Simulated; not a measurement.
# CH₄BClSi: single points with varied inputs, part 2 of 2

Gaussian basis; the settings change from run to run.

## 7. HSE06/ANO-RCC-VTZP

Set apart from the defaults: multiplicity 3, a grid of angular degree 23, D4 dispersion, high accuracy.

Contents of in.yaml:

```yaml
crystal:
  periodic: [false, false, false]
  atoms:
    - {symbol: Cl, position_ang: [1.296993, 2.153605, -1.114691]}
    - {symbol: Si, position_ang: [-0.200214, 0.913756, -0.465272]}
    - {symbol: B, position_ang: [-0.162754, 0.007973, 1.186797]}
    - {symbol: C, position_ang: [0.001469, -1.021237, 0.133395]}
    - {symbol: H, position_ang: [-1.180934, 0.806237, -1.563675]}
    - {symbol: H, position_ang: [0.334944, 0.125514, 2.256191]}
    - {symbol: H, position_ang: [0.700950, -1.852322, 0.204497]}
    - {symbol: H, position_ang: [-0.698353, -1.190726, -0.693039]}
basis:
  gaussian: {orbitals: ANO-RCC-VTZP, final_grid: {core_spheres: 8, valence_spheres: 7, degree: 23}}
magnetization: {spin_polarized: true, initial_magnetization: 2}
hamiltonian: {xc: {name: HSE06}, dispersion: d4}
accuracy: high
output: {forces: true}
```

Started as:

```
$ dft run in.yaml --threads 2 --pin off --events-out ev --progress --plain --max-ram 4352MiB
```

The program printed:

```text
Functional definition: HSE06
  name "HSE06"
  cite "Heyd, Scuseria & Ernzerhof, J. Chem. Phys. 118, 8207 (2003) doi:10.1063/1.1564060"
  cite "Krukau, Vydrov, Izmaylov & Scuseria, J. Chem. Phys. 125, 224106 (2006) doi:10.1063/1.2404663"
  cite "Heyd & Scuseria, J. Chem. Phys. 120, 7274 (2004) doi:10.1063/1.1668634"
  cite "Ernzerhof & Perdew, J. Chem. Phys. 109, 3313 (1998) doi:10.1063/1.476928"
  cite "Perdew, Burke & Ernzerhof, Phys. Rev. Lett. 77, 3865 (1996) doi:10.1103/PhysRevLett.77.3865"
  parent pbe
  parameter a = 0.25
  parameter omega = 0.11/bohr
  # The whole range is PBE's own exchange, as in plane waves. The composition of these papers is wPBEh.
  exchange = pbe_x - a*pbe_x_sr(omega) + a*exact_x_sr(omega)
  correlation = pbe_c
3379 factors; integrals over basis functions are off by at most 3.6e-9 eV
146 factors; integrals over basis functions are off by at most 1.1e-9 eV
mean field evaluation 1: about -22207.4626 eV, gradient 4.8e1 eV
mean field evaluation 2: about -22112.7131 eV, gradient 1.1e2 eV
mean field evaluation 4: about -22221.3628 eV, gradient 9.4e0 eV
mean field evaluation 8: about -22222.1418 eV, gradient 9.9e-1 eV
mean field evaluation 16: about -22222.1502 eV, gradient 5.1e-3 eV
mean field evaluation 32: about -22222.1502 eV, gradient 5.7e-7 eV
mean field -22222.15021662 eV, -816.6489577463 hartree, gradient 5.8e-8 eV, S^2 2.007581; 2 other end points of the search recorded, 0 dependent functions left out
the calculation of the forces begins
reference -22222.15022352 eV, -816.6489580000 hartree; 24, 22 occupied and 160, 162 virtual orbitals, 3379 factors
Total energy: -22222.28852097 eV, -816.6540403373 hartree
Relativity: scalar
Atom 0 at     1.296993     2.153605    -1.114691 Å, force     0.200786    -0.045175    -0.365068 eV/Å
Atom 1 at    -0.200214     0.913756    -0.465272 Å, force     1.448002     0.973201    -1.435510 eV/Å
Atom 2 at    -0.162754     0.007973     1.186797 Å, force    -0.834395    -1.137696     2.637225 eV/Å
Atom 3 at     0.001469    -1.021237     0.133395 Å, force    -0.829099    -0.545675    -1.205452 eV/Å
Atom 4 at    -1.180934     0.806237    -1.563675 Å, force    -0.304938     0.334032     0.261186 eV/Å
Atom 5 at     0.334944     0.125514     2.256191 Å, force    -0.325874     0.548075     0.025121 eV/Å
Atom 6 at     0.700950    -1.852322     0.204497 Å, force     1.124047     0.706052    -0.514955 eV/Å
Atom 7 at    -0.698353    -1.190726    -0.693039 Å, force    -0.478528    -0.832814     0.597453 eV/Å
Dipole moment:    -0.147275    -0.169559    -0.285387 e Å
```

Run time: 3.3 min. Hardware: 2 threads of Arm Neoverse V2, shared host; peak memory 1.4 GiB.

Largest force 2.991 eV/Å, dipole 1.74 D, ⟨S²⟩ 2.008.

## 8. B2GP-PLYP/def2-SVPD

Set apart from the defaults: unrestricted orbitals, coordinates scaled by 1.25.

Contents of in.yaml:

```yaml
crystal:
  periodic: [false, false, false]
  atoms:
    - {symbol: Cl, position_ang: [1.621241, 2.692006, -1.393364]}
    - {symbol: Si, position_ang: [-0.250268, 1.142195, -0.581590]}
    - {symbol: B, position_ang: [-0.203443, 0.009966, 1.483497]}
    - {symbol: C, position_ang: [0.001837, -1.276546, 0.166744]}
    - {symbol: H, position_ang: [-1.476167, 1.007796, -1.954594]}
    - {symbol: H, position_ang: [0.418681, 0.156892, 2.820238]}
    - {symbol: H, position_ang: [0.876188, -2.315403, 0.255621]}
    - {symbol: H, position_ang: [-0.872941, -1.488407, -0.866299]}
basis:
  gaussian: {orbitals: def2-SVPD}
magnetization: {spin_polarized: true, initial_magnetization: 0}
hamiltonian: {xc: {name: B2GP-PLYP}}
output: {forces: true}
```

Launched as before.

The program printed, shortened:

```text
Functional definition: B2GP-PLYP
  name "B2GP-PLYP"
  cite "Karton, Tarnopolsky, Lamère, Schatz & Martin, J. Phys. Chem. A 112, 12868 (2008) doi:10.1021/jp801805p"
  cite "Becke, Phys. Rev. A 38, 3098 (1988) doi:10.1103/PhysRevA.38.3098"
  cite "Lee, Yang & Parr, Phys. Rev. B 37, 785 (1988) doi:10.1103/PhysRevB.37.785"
[...]
1198 factors; integrals over basis functions are off by at most 1.3e-3 eV
[...]
mean field -22145.61811901 eV, -813.8364550346 hartree, gradient 2.3e-6 eV, S^2 0.377941; 8 other end points of the search recorded, 0 dependent functions left out
12 core orbitals not correlated: weight in the atoms' cores, before any rotation towards them, 1.000 or more for the frozen orbitals, at most 0.000 for the correlated occupied ones
reference -22145.61826529 eV, -813.8364604103 hartree; 11, 11 occupied and 100, 100 virtual orbitals, 1198 factors
second order -16.04979348 eV of doubles, -0.00000000 eV of singles
[...]
Total energy: -22151.39619095 eV, -814.0487952617 hartree
Atom 0 at     1.621241     2.692006    -1.393364 Å, force    -2.272953    -1.864467     0.999559 eV/Å
Atom 1 at    -0.250268     1.142195    -0.581590 Å, force     0.266224    -1.667273     0.185950 eV/Å
Atom 2 at    -0.203443     0.009966     1.483497 Å, force     2.270499    -2.335936    -3.235965 eV/Å
Atom 3 at     0.001837    -1.276546     0.166744 Å, force    -0.537618     1.477288    -0.238181 eV/Å
Atom 4 at    -1.476167     1.007796    -1.954594 Å, force     2.254915     0.239944     2.274733 eV/Å
Atom 5 at     0.418681     0.156892     2.820238 Å, force    -1.663137    -0.114556    -3.508209 eV/Å
Atom 6 at     0.876188    -2.315403     0.255621 Å, force    -3.042583     3.514869    -0.157635 eV/Å
Atom 7 at    -0.872941    -1.488407    -0.866299 Å, force     2.724653     0.750132     3.679750 eV/Å
Dipole moment:    -0.459516    -0.429424     0.242618 e Å
```

Wall time 26 s (2 threads of Arm Neoverse V2, shared host); peak memory 0.77 GiB.

Largest force 4.652 eV/Å, dipole 3.24 D, ⟨S²⟩ 0.378. The spin excess of 0.38 shows a contaminated determinant.

## 9. revPBE0/aug-cc-pVDZ

Set apart from the defaults: atoms shaken by 0.15 Å, D4 dispersion, the search for lower states set to light.

Contents of in.yaml:

```yaml
crystal:
  periodic: [false, false, false]
  atoms:
    - {symbol: Cl, position_ang: [1.296578, 2.112008, -1.160020]}
    - {symbol: Si, position_ang: [-0.075472, 0.915972, -0.209759]}
    - {symbol: B, position_ang: [-0.178881, -0.004898, 1.282749]}
    - {symbol: C, position_ang: [-0.133425, -0.936510, -0.096002]}
    - {symbol: H, position_ang: [-1.256492, 1.031377, -1.235435]}
    - {symbol: H, position_ang: [0.453011, 0.217927, 2.202707]}
    - {symbol: H, position_ang: [0.503853, -1.687466, 0.200833]}
    - {symbol: H, position_ang: [-0.718423, -1.104500, -0.791863]}
basis:
  gaussian: {orbitals: aug-cc-pVDZ}
hamiltonian: {xc: {name: revPBE0}, dispersion: d4}
scf: {lower_state_search: light}
```

Same command.

The program printed, shortened:

```text
Functional definition: revPBE0
  name "revPBE0"
  cite "Zhang & Yang, Phys. Rev. Lett. 80, 890 (1998) doi:10.1103/PhysRevLett.80.890"
  cite "Adamo & Barone, J. Chem. Phys. 110, 6158 (1999) doi:10.1063/1.478522"
  cite "Perdew, Burke & Ernzerhof, Phys. Rev. Lett. 77, 3865 (1996) doi:10.1103/PhysRevLett.77.3865"
[...]
1390 factors; their error is unknown
[...]
mean field -22172.33084618 eV, -814.8181296515 hartree, gradient 3.3e-5 eV, S^2 0.000000; 0 other end points of the search recorded, 0 dependent functions left out
reference -22172.33092559 eV, -814.8181325696 hartree; 23, 23 occupied and 113, 113 virtual orbitals, 1390 factors
Total energy: -22172.75010528 eV, -814.8335371393 hartree
```

Wall time 2.3 s (2 threads of Arm Neoverse V2, shared host).

## 10. PBE-QIDH/def2-TZVPD

Set apart from the defaults: multiplicity 3, atoms shaken by 0.08 Å, the search for lower states set to light.

Contents of in.yaml:

```yaml
crystal:
  periodic: [false, false, false]
  atoms:
    - {symbol: Cl, position_ang: [1.271236, 2.122689, -1.045132]}
    - {symbol: Si, position_ang: [-0.044367, 0.813892, -0.400734]}
    - {symbol: B, position_ang: [-0.167339, 0.041059, 1.190450]}
    - {symbol: C, position_ang: [0.057641, -0.995845, 0.158151]}
    - {symbol: H, position_ang: [-1.201697, 0.823752, -1.564159]}
    - {symbol: H, position_ang: [0.315695, 0.078547, 2.314563]}
    - {symbol: H, position_ang: [0.574008, -1.856365, 0.309679]}
    - {symbol: H, position_ang: [-0.785076, -1.101544, -0.727565]}
basis:
  gaussian: {orbitals: def2-TZVPD}
magnetization: {spin_polarized: true, initial_magnetization: 2}
hamiltonian: {xc: {name: PBE-QIDH}}
scf: {lower_state_search: light}
output: {forces: true}
```

Launched as before.

The program printed, shortened:

```text
Functional definition: PBE-QIDH
  name "PBE-QIDH"
  cite "Brémond, Sancho-García, Pérez-Jiménez & Adamo, J. Chem. Phys. 141, 031101 (2014) doi:10.1063/1.4890314"
  cite "Perdew, Burke & Ernzerhof, Phys. Rev. Lett. 77, 3865 (1996) doi:10.1103/PhysRevLett.77.3865"
[...]
1295 factors; integrals over basis functions are off by at most 1.1e-3 eV
[...]
mean field -22154.53476126 eV, -814.1641355934 hartree, gradient 8.0e-6 eV, S^2 2.013119; 2 other end points of the search recorded, 0 dependent functions left out
12 core orbitals not correlated: weight in the atoms' cores, before any rotation towards them, 1.000 or more for the frozen orbitals, at most 0.000 for the correlated occupied ones
reference -22154.53478074 eV, -814.1641363092 hartree; 12, 10 occupied and 175, 177 virtual orbitals, 1295 factors
second order -17.24732468 eV of doubles, -0.00000000 eV of singles
[...]
Total energy: -22160.28388897 eV, -814.3754121396 hartree
Atom 0 at     1.271236     2.122689    -1.045132 Å, force     1.013159     0.932098    -0.421412 eV/Å
Atom 1 at    -0.044367     0.813892    -0.400734 Å, force    -0.430766    -0.003713    -5.033706 eV/Å
Atom 2 at    -0.167339     0.041059     1.190450 Å, force    -0.244237    -1.453886     6.612312 eV/Å
Atom 3 at     0.057641    -0.995845     0.158151 Å, force    -4.601622     2.194390    -4.674423 eV/Å
Atom 4 at    -1.201697     0.823752    -1.564159 Å, force     1.129920     0.342227     1.851633 eV/Å
Atom 5 at     0.315695     0.078547     2.314563 Å, force    -0.848035     0.651557    -0.759297 eV/Å
Atom 6 at     0.574008    -1.856365     0.309679 Å, force     2.522041    -1.834042     0.103746 eV/Å
Atom 7 at    -0.785076    -1.101544    -0.727565 Å, force     1.459540    -0.828631     2.321148 eV/Å
Dipole moment:     0.013615    -0.017042    -0.266609 e Å
```

Run time: 32 s. Hardware: 2 threads of Arm Neoverse V2, shared host; peak memory 1 GiB.

Largest force 6.917 eV/Å, dipole 1.28 D, ⟨S²⟩ 2.013.

## 11. All runs side by side

| level | charge | multiplicity | geometry | functions | energy (eV) | time |
| --- | --- | --- | --- | --- | --- | --- |
| B3LYP/cc-pVDZ | 0 | 1 | relaxed | 84 | -22179.180 | 0.9 s |
| LC-wPBE/def2-TZVPD | 0 | 1 | relaxed | 199 | -22172.121 | 3.8 s |
| CAM-B3LYP/aug-cc-pVDZ | 0 | 1 | shaken | 136 | -22174.542 | 3.1 s |
| B3LYP/ANO-RCC-VTZP | -1 | 2 | relaxed | 184 | -22236.568 | 21 s |
| B2PLYP/def2-TZVPP | 0 | 1 | relaxed | 202 | -22170.886 | 45 s |
| HSE06/ANO-RCC-VTZP | 0 | 3 | relaxed | 184 | -22222.289 | 3.3 min |
| B2GP-PLYP/def2-SVPD | 0 | 1 | scaled | 123 | -22151.396 | 26 s |
| revPBE0/aug-cc-pVDZ | 0 | 1 | shaken | 136 | -22172.750 | 2.3 s |
| PBE-QIDH/def2-TZVPD | 0 | 3 | shaken | 199 | -22160.284 | 32 s |

## 12. Results

This closing draws on all 2 parts.

```
                                         quantity                        value
                                             runs                            9
                                         quickest         B3LYP/cc-pVDZ, 0.9 s
                                          slowest  HSE06/ANO-RCC-VTZP, 3.3 min
spread of total energies, same state and geometry                       8.3 eV
                  dipole, same state and geometry               1.29 to 1.46 D
```

In words: HSE06/ANO-RCC-VTZP took 222 times as long as B3LYP/cc-pVDZ. The jobs differ in tasks and options as well as level. The totals spread over 8 eV; they can't be compared across methods or bases. At the PBE0-D4/def2-TZVP geometry and in the same state, runs without warnings or point charges leave forces up to 0.87 eV/Å (B3LYP/cc-pVDZ), against 4.7 eV/Å where the atoms were moved. At that geometry and state the dipole changes by 13 % between the lowest and highest value.
